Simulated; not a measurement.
# Taking charge from the 2p level of O⁺ in fractions

Aim: follow energy and eigenvalue as charge leaves the 2p level of O⁺ bit by bit, and test Janak's theorem, Slater's transition state and the straight-line condition.

The numbers are computed with a radial shooting solver on a logarithmic mesh, Libxc functionals (Dirac Kohn-Sham, PBE, spin-unpolarised, spherical densities, point nucleus; open shells are shared between the two j in proportion to 2j + 1), except any that are marked as measured or tabulated.

### Step 1. The system

* element: oxygen (Z = 8)
* charge: +1
* electrons: 7
* configuration: [He] 2s2 2p3

Outer shells as boxes (Hund's rule):

O⁺
```
[He] core
2s [↑↓]
2p [↑ ][↑ ][↑ ]
```

### Step 2. Start: [He] 2s2 2p3

The run's settings:

```text
Z 8
configuration [He] 2s2 2p3
relativity Dirac
functional pbe,pbe
spin unpolarised
j_filling average
nucleus point
c 137.035999084
```

Started as:

```
$ python run_ks.py task.json out
```

All runs below come from this command, one after another.

### Step 3. 0.25 electron removed from 2p

Input: that of step 2 with these lines changed.

```diff
@@ -1,3 +1,3 @@
 Z 8
-configuration [He] 2s2 2p3
+configuration [He] 2s2 2p2.75
 relativity Dirac
```

### Step 4. 0.5 electron removed from 2p

Input: that of step 3 with these lines changed.

```diff
@@ -1,3 +1,3 @@
 Z 8
-configuration [He] 2s2 2p2.75
+configuration [He] 2s2 2p2.5
 relativity Dirac
```

### Step 5. 0.75 electron removed from 2p

Input: that of step 4 with these lines changed.

```diff
@@ -1,3 +1,3 @@
 Z 8
-configuration [He] 2s2 2p2.5
+configuration [He] 2s2 2p2.25
 relativity Dirac
```

### Step 6. 1 electron removed from 2p

Input: that of step 5 with these lines changed.

```diff
@@ -1,3 +1,3 @@
 Z 8
-configuration [He] 2s2 2p2.25
+configuration [He] 2s2 2p2
 relativity Dirac
```

Q: Predict the outcome of this session. Wanted: for each run, removed; E − E(0); eigenvalue; E minus straight line.

**Answer**, as computed:

```tsv
removed (e)	E − E(0) (eV)	eigenvalue (eV)	E minus straight line (eV)
0	0.000	-24.449	0.000
0.25	6.658	-28.853	-1.738
0.5	14.443	-33.457	-2.350
0.75	23.403	-38.255	-1.787
1	33.586	-43.241	0.000
```

Removing the whole electron costs 33.586 eV, against 24.449 eV from minus the starting eigenvalue. Slater's transition state, half an electron removed, gives 33.457 eV. The trapezoid integral of minus the eigenvalue gives 33.602 eV over the range, against 33.586 eV from the energies (Janak's theorem). The eigenvalue moves by 18.8 eV per electron. E bends below the straight line by 2.35 eV at 0.5 electron removed: the delocalisation error of the functional. NIST lists 35.121 eV (measured) for the ionisation energy of O⁺.

**Sources of the measured values.**

From NIST: ionisation energy of O⁺ 35.1211 eV.

Run times: 5 timed runs behind this took 0.04 s of wall time each, on one thread of Arm Neoverse V2. The hosts were shared with other jobs.
